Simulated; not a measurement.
# C12H10Cl2Si: one molecule under many settings, part 2 of 2

Gaussian basis; the settings change from run to run.

## Step 8: SPW92/x2c-TZVPPall

Options: atoms shaken by 0.03 Å.

in.yaml

```yaml
crystal:
  periodic: [false, false, false]
  atoms:
    - {symbol: Cl, position_ang: [2.407622, -2.190318, -0.391840]}
    - {symbol: Si, position_ang: [1.244094, -0.903127, 0.670681]}
    - {symbol: Cl, position_ang: [1.959345, -0.784306, 2.537195]}
    - {symbol: C, position_ang: [-0.538490, -1.434820, 0.628062]}
    - {symbol: C, position_ang: [-1.396441, -1.189877, 1.685201]}
    - {symbol: C, position_ang: [-2.767490, -1.634106, 1.579894]}
    - {symbol: C, position_ang: [-3.175913, -2.260222, 0.492989]}
    - {symbol: C, position_ang: [-2.337802, -2.541042, -0.635383]}
    - {symbol: C, position_ang: [-0.943164, -2.103929, -0.551373]}
    - {symbol: C, position_ang: [1.431228, 0.781292, -0.080508]}
    - {symbol: C, position_ang: [2.679327, 1.371255, -0.266805]}
    - {symbol: C, position_ang: [2.845484, 2.597442, -0.853382]}
    - {symbol: C, position_ang: [1.721028, 3.315772, -1.257773]}
    - {symbol: C, position_ang: [0.495033, 2.708416, -1.206551]}
    - {symbol: C, position_ang: [0.319134, 1.521169, -0.606932]}
    - {symbol: H, position_ang: [-1.044973, -0.637498, 2.613034]}
    - {symbol: H, position_ang: [-3.382998, -1.449973, 2.409301]}
    - {symbol: H, position_ang: [-4.295590, -2.545254, 0.407084]}
    - {symbol: H, position_ang: [-2.758072, -2.978138, -1.451291]}
    - {symbol: H, position_ang: [-0.367037, -2.288436, -1.322426]}
    - {symbol: H, position_ang: [3.574611, 0.884188, 0.058663]}
    - {symbol: H, position_ang: [3.813895, 3.070072, -0.855330]}
    - {symbol: H, position_ang: [1.831761, 4.334546, -1.686372]}
    - {symbol: H, position_ang: [-0.463836, 3.285654, -1.489214]}
    - {symbol: H, position_ang: [-0.646315, 1.048235, -0.513704]}
basis:
  gaussian: {orbitals: x2c-TZVPPall}
hamiltonian: {xc: {name: SPW92}}
```

Run with:

```
$ dft run in.yaml --threads 11 --pin off --events-out ev --progress --plain --max-ram 166912MiB --backend cuda --devices 0, --max-vram 75GiB
```

Log:

```text
Functional definition: SPW92
  name "SPW92"
  cite "Dirac, Proc. Camb. Phil. Soc. 26, 376 (1930) doi:10.1017/S0305004100016108"
  cite "Slater, Phys. Rev. 81, 385 (1951) doi:10.1103/PhysRev.81.385"
  cite "Perdew & Wang, Phys. Rev. B 45, 13244 (1992) doi:10.1103/PhysRevB.45.13244"
  exchange = slater_x
  correlation = pw_c
3646 factors; their error is unknown
mean field evaluation 1: about -45372.5744 eV, gradient 1.2e2 eV
mean field evaluation 2: about -45274.7355 eV, gradient 2.3e2 eV
mean field evaluation 4: about -45405.8788 eV, gradient 2.3e1 eV
mean field evaluation 8: about -45407.2027 eV, gradient 5.3e-1 eV
mean field evaluation 16: about -45407.1106 eV, gradient 1.8e-2 eV
mean field -45407.11057734 eV, -1668.6805356723 hartree, gradient 4.8e-5 eV, S^2 0.000000; 0 other end points of the search recorded, 0 dependent functions left out
reference -45407.11063715 eV, -1668.6805378703 hartree; 65, 65 occupied and 573, 573 virtual orbitals, 3646 factors
Total energy: -45407.11063715 eV, -1668.6805378703 hartree
Relativity: scalar
```

It took 3 s on 1 × H100 with 11 threads of AMD EPYC 7R13, shared host; peak host memory 1.2 GiB.

## Step 9: r2SCANh/STO-3G

This run has D4 dispersion, high accuracy, the search for lower states set to off.

in.yaml

```yaml
crystal:
  periodic: [false, false, false]
  atoms:
    - {symbol: Cl, position_ang: [2.432187, -2.203606, -0.344968]}
    - {symbol: Si, position_ang: [1.221844, -0.873454, 0.649991]}
    - {symbol: Cl, position_ang: [1.871967, -0.800766, 2.598233]}
    - {symbol: C, position_ang: [-0.530809, -1.473667, 0.604196]}
    - {symbol: C, position_ang: [-1.402843, -1.224140, 1.664494]}
    - {symbol: C, position_ang: [-2.733250, -1.606223, 1.590334]}
    - {symbol: C, position_ang: [-3.209529, -2.242872, 0.454000]}
    - {symbol: C, position_ang: [-2.353904, -2.498637, -0.607608]}
    - {symbol: C, position_ang: [-1.024151, -2.116239, -0.532704]}
    - {symbol: C, position_ang: [1.422262, 0.800867, -0.115631]}
    - {symbol: C, position_ang: [2.681562, 1.391250, -0.240190]}
    - {symbol: C, position_ang: [2.819035, 2.646131, -0.807261]}
    - {symbol: C, position_ang: [1.697812, 3.329816, -1.259394]}
    - {symbol: C, position_ang: [0.441831, 2.756181, -1.143032]}
    - {symbol: C, position_ang: [0.304924, 1.498213, -0.573908]}
    - {symbol: H, position_ang: [-1.037009, -0.734811, 2.560651]}
    - {symbol: H, position_ang: [-3.398651, -1.410638, 2.423386]}
    - {symbol: H, position_ang: [-4.249289, -2.544676, 0.397089]}
    - {symbol: H, position_ang: [-2.722460, -3.001549, -1.494285]}
    - {symbol: H, position_ang: [-0.360748, -2.328699, -1.364389]}
    - {symbol: H, position_ang: [3.563546, 0.863766, 0.108421]}
    - {symbol: H, position_ang: [3.801892, 3.094133, -0.898726]}
    - {symbol: H, position_ang: [1.806104, 4.312622, -1.704199]}
    - {symbol: H, position_ang: [-0.434275, 3.287935, -1.496261]}
    - {symbol: H, position_ang: [-0.681447, 1.054861, -0.487336]}
basis:
  gaussian: {orbitals: STO-3G}
hamiltonian: {xc: {name: r2SCANh}, dispersion: d4}
accuracy: high
scf: {lower_state_search: off}
```

Run with:

```
$ dft run in.yaml --threads 11 --pin off --events-out ev --progress --plain --max-ram 166912MiB --backend cpu
```

Log:

```text
Functional definition: r2SCANh
  name "r2SCANh"
  cite "Bursch, Neugebauer, Ehlert & Grimme, J. Chem. Phys. 156, 134105 (2022) doi:10.1063/5.0086040"
  cite "Furness, Kaplan, Ning, Perdew & Sun, J. Phys. Chem. Lett. 11, 8208 (2020) doi:10.1021/acs.jpclett.0c02405"
  cite "Furness, Kaplan, Ning, Perdew & Sun, J. Phys. Chem. Lett. 11, 9248 (2020) doi:10.1021/acs.jpclett.0c03077"
  parent r2scan
  parameter a = 0.1
  parameter k0 = 0.174
  parameter k1 = 0.065
  parameter a1 = 4.9479
  exchange = (1 - a)*r2scan_x(k0 = k0, k1 = k1, a1 = a1) + a*exact_x
  correlation = r2scan_c
these checks for a lower state are left out or cut short: stability, starts, cluster_reference, orbital_swaps, neighbouring_geometries, increment
2319 factors; integrals over basis functions are off by at most 2.0e-8 eV
mean field evaluation 1: about -45006.4956 eV, gradient 2.6e1 eV
mean field evaluation 2: about -45006.6291 eV, gradient 2.7e1 eV
mean field evaluation 4: about -45009.2662 eV, gradient 1.4e0 eV
mean field evaluation 8: about -45009.0086 eV, gradient 2.0e-2 eV
mean field evaluation 16: about -45009.0086 eV, gradient 6.6e-6 eV
mean field -45009.00859737 eV, -1654.0505577515 hartree, gradient 2.4e-8 eV, S^2 0.000000; 0 other end points of the search recorded, 0 dependent functions left out
reference -45009.00859810 eV, -1654.0505577785 hartree; 65, 65 occupied and 32, 32 virtual orbitals, 2319 factors
Total energy: -45009.32651423 eV, -1654.0622409808 hartree
Checks for a lower state left out: stability, starts, cluster_reference, orbital_swaps, neighbouring_geometries, increment
```

Run time: 3.6 s. Hardware: 11 threads of AMD EPYC 7R13, shared host; peak memory 0.48 GiB.

## Step 10: HSE06/def2-SVP

Set apart from the defaults: charge -1, multiplicity 2, restricted open-shell orbitals, atoms shaken by 0.15 Å, D4 dispersion.

in.yaml

```yaml
crystal:
  periodic: [false, false, false]
  atoms:
    - {symbol: Cl, position_ang: [2.509578, -2.518246, -0.305752]}
    - {symbol: Si, position_ang: [1.561724, -0.794496, 0.545964]}
    - {symbol: Cl, position_ang: [1.753379, -0.584643, 2.772196]}
    - {symbol: C, position_ang: [-0.468883, -1.469215, 0.623814]}
    - {symbol: C, position_ang: [-1.342069, -1.378393, 1.803606]}
    - {symbol: C, position_ang: [-2.952512, -1.524504, 1.563728]}
    - {symbol: C, position_ang: [-3.017648, -2.160017, 0.621996]}
    - {symbol: C, position_ang: [-2.003268, -2.697553, -0.411069]}
    - {symbol: C, position_ang: [-1.080765, -2.264970, -0.419086]}
    - {symbol: C, position_ang: [1.202063, 0.833855, 0.050288]}
    - {symbol: C, position_ang: [2.854778, 1.476101, -0.350071]}
    - {symbol: C, position_ang: [2.929941, 2.566479, -0.871030]}
    - {symbol: C, position_ang: [1.823000, 3.084563, -1.365233]}
    - {symbol: C, position_ang: [0.395916, 2.972066, -1.182545]}
    - {symbol: C, position_ang: [0.161319, 1.613663, -0.621089]}
    - {symbol: H, position_ang: [-1.043148, -0.775682, 2.524776]}
    - {symbol: H, position_ang: [-3.490761, -1.777096, 2.466994]}
    - {symbol: H, position_ang: [-4.058698, -2.561193, 0.387677]}
    - {symbol: H, position_ang: [-2.487183, -3.050526, -1.436762]}
    - {symbol: H, position_ang: [-0.534264, -2.412983, -1.463816]}
    - {symbol: H, position_ang: [3.519975, 0.934370, -0.051187]}
    - {symbol: H, position_ang: [3.720329, 2.894002, -1.157628]}
    - {symbol: H, position_ang: [1.710363, 4.237184, -1.500707]}
    - {symbol: H, position_ang: [-0.542883, 3.387450, -1.487122]}
    - {symbol: H, position_ang: [-0.911299, 0.986995, -0.251354]}
basis:
  gaussian: {orbitals: def2-SVP}
total_charge: -1
magnetization: {spin_polarized: false, initial_magnetization: 1}
hamiltonian: {xc: {name: HSE06}, dispersion: d4}
output: {forces: true}
```

Run with:

```
$ dft run in.yaml --threads 11 --pin off --events-out ev --progress --plain --max-ram 166912MiB --backend cuda --devices 0, --max-vram 75GiB
```

Log:

```text
Functional definition: HSE06
  name "HSE06"
  cite "Heyd, Scuseria & Ernzerhof, J. Chem. Phys. 118, 8207 (2003) doi:10.1063/1.1564060"
  cite "Krukau, Vydrov, Izmaylov & Scuseria, J. Chem. Phys. 125, 224106 (2006) doi:10.1063/1.2404663"
  cite "Heyd & Scuseria, J. Chem. Phys. 120, 7274 (2004) doi:10.1063/1.1668634"
  cite "Ernzerhof & Perdew, J. Chem. Phys. 109, 3313 (1998) doi:10.1063/1.476928"
  cite "Perdew, Burke & Ernzerhof, Phys. Rev. Lett. 77, 3865 (1996) doi:10.1103/PhysRevLett.77.3865"
  parent pbe
  parameter a = 0.25
  parameter omega = 0.11/bohr
  # The whole range is PBE's own exchange, as in plane waves. The composition of these papers is wPBEh.
  exchange = pbe_x - a*pbe_x_sr(omega) + a*exact_x_sr(omega)
  correlation = pbe_c
2747 factors; integrals over basis functions are off by at most 1.4e-3 eV
198 factors; integrals over basis functions are off by at most 2.5e-7 eV
mean field evaluation 1: about -45444.3252 eV, gradient 8.5e1 eV
mean field evaluation 2: about -45445.2647 eV, gradient 8.5e1 eV
mean field evaluation 4: about -45457.4060 eV, gradient 4.7e1 eV
mean field evaluation 8: about -45465.3831 eV, gradient 2.3e0 eV
mean field evaluation 16: about -45465.4321 eV, gradient 5.6e-2 eV
mean field evaluation 32: about -45465.4321 eV, gradient 4.7e-5 eV
mean field evaluation 64: about -45461.3563 eV, gradient 1.3e1 eV
mean field -45465.43211260 eV, -1670.8238125615 hartree, gradient 1.3e-5 eV, S^2 0.750000; 8 other end points of the search recorded, 0 dependent functions left out
the calculation of the forces begins
reference -45465.43216173 eV, -1670.8238143667 hartree; 66, 65 occupied and 206, 207 virtual orbitals, 2747 factors
Total energy: -45466.31562747 eV, -1670.8562811340 hartree
Atom 0 at     2.509578    -2.518246    -0.305752 Å, force     0.422398    -0.181809     0.085246 eV/Å
Atom 1 at     1.561724    -0.794496     0.545964 Å, force    -4.643081    -1.512624     2.365667 eV/Å
Atom 2 at     1.753379    -0.584643     2.772196 Å, force     0.655279    -0.444448    -1.291558 eV/Å
Atom 3 at    -0.468883    -1.469215     0.623814 Å, force    -0.294088    -0.343537     4.286506 eV/Å
Atom 4 at    -1.342069    -1.378393     1.803606 Å, force    -1.359408    -0.513989    -7.360967 eV/Å
Atom 5 at    -2.952512    -1.524504     1.563728 Å, force     8.508509     9.314875    18.139157 eV/Å
Atom 6 at    -3.017648    -2.160017     0.621996 Å, force    -5.418381   -14.669935   -19.772515 eV/Å
Atom 7 at    -2.003268    -2.697553    -0.411069 Å, force   -48.441975   -18.070046    -0.802878 eV/Å
Atom 8 at    -1.080765    -2.264970    -0.419086 Å, force    47.032689    19.995938    -3.811606 eV/Å
Atom 9 at     1.202063     0.833855     0.050288 Å, force     3.867722     4.369410    -3.335005 eV/Å
Atom 10 at     2.854778     1.476101    -0.350071 Å, force   -12.240111    -5.576563     3.640547 eV/Å
Atom 11 at     2.929941     2.566479    -0.871030 Å, force    -6.082069     2.386303    -0.578736 eV/Å
Atom 12 at     1.823000     3.084563    -1.365233 Å, force    -8.134042     9.672610    -2.599975 eV/Å
Atom 13 at     0.395916     2.972066    -1.182545 Å, force     1.896562    -8.286463     2.194902 eV/Å
Atom 14 at     0.161319     1.613663    -0.621089 Å, force    -1.532526    -1.725763     2.563631 eV/Å
Atom 15 at    -1.043148    -0.775682     2.524776 Å, force     1.802135     2.739313     4.241727 eV/Å
Atom 16 at    -3.490761    -1.777096     2.466994 Å, force    -1.039266     1.328956     0.269727 eV/Å
Atom 17 at    -4.058698    -2.561193     0.387677 Å, force     0.704613    -0.019002    -0.146145 eV/Å
Atom 18 at    -2.487183    -3.050526    -1.436762 Å, force     0.350270    -0.185546     2.506001 eV/Å
Atom 19 at    -0.534264    -2.412983    -1.463816 Å, force     0.333654     0.555805     2.256196 eV/Å
Atom 20 at     3.519975     0.934370    -0.051187 Å, force     8.428258    -6.659921     3.546409 eV/Å
Atom 21 at     3.720329     2.894002    -1.157628 Å, force    10.565399     4.858096    -3.304176 eV/Å
Atom 22 at     1.710363     4.237184    -1.500707 Å, force     2.022413    -0.968507    -0.806224 eV/Å
Atom 23 at    -0.542883     3.387450    -1.487122 Å, force     0.119602     1.496878    -0.679509 eV/Å
Atom 24 at    -0.911299     0.986995    -0.251354 Å, force     2.475444     2.439972    -1.606423 eV/Å
Dipole moment:    -0.363255    -0.440781    -0.049769 e Å
```

Wall time 5.5 s (1 × H100 with 11 threads of AMD EPYC 7R13, shared host); peak host memory 1.2 GiB.

Largest force 51.709 eV/Å.

## Step 11: The runs in one table

| level | charge | multiplicity | geometry | functions | energy (eV) | time |
| --- | --- | --- | --- | --- | --- | --- |
| PBE/aug-cc-pVTZ | 0 | 1 | shaken | 932 | -45472.909 | 22 s |
| PBE-QIDH/def2-SVPD | 0 | 1 | relaxed, point charge | 398 | -45475.942 | 3.1 s |
| RPA/def2-mTZVP | 0 | 1 | relaxed | 324 | -45458.518 | 2.5 s |
| RPA/ANO-RCC-VTZP | 0 | 3 | relaxed | 602 | -45571.189 | 88 s |
| SPW92/6-31G | 0 | 1 | relaxed | 167 | -45385.153 | 1.3 s |
| B97/def2-SVP | 0 | 1 | scaled | 272 | -45496.701 | 2.5 s |
| SPW92/x2c-TZVPPall | 0 | 1 | shaken | 638 | -45407.111 | 3 s |
| r2SCANh/STO-3G | 0 | 1 | relaxed | 97 | -45009.327 | 3.6 s |
| HSE06/def2-SVP | -1 | 2 | shaken | 272 | -45466.316 | 5.5 s |

## Step 12: What came out

This closing draws on all 2 parts.

```
                                         quantity                   value
                                             runs                       9
                                         quickest      SPW92/6-31G, 1.3 s
                                          slowest  RPA/ANO-RCC-VTZP, 88 s
spread of total energies, same state and geometry                449.2 eV
```

In words: Run time spans a factor of 67, from SPW92/6-31G to RPA/ANO-RCC-VTZP. The jobs differ in tasks and options as well as level. The totals spread over 449 eV; they can't be compared across methods or bases. Some of these runs are scalar-relativistic and others not, which shifts the totals of all-electron atoms past neon by eV; core potentials, where a basis has them, take the core out of the total altogether.
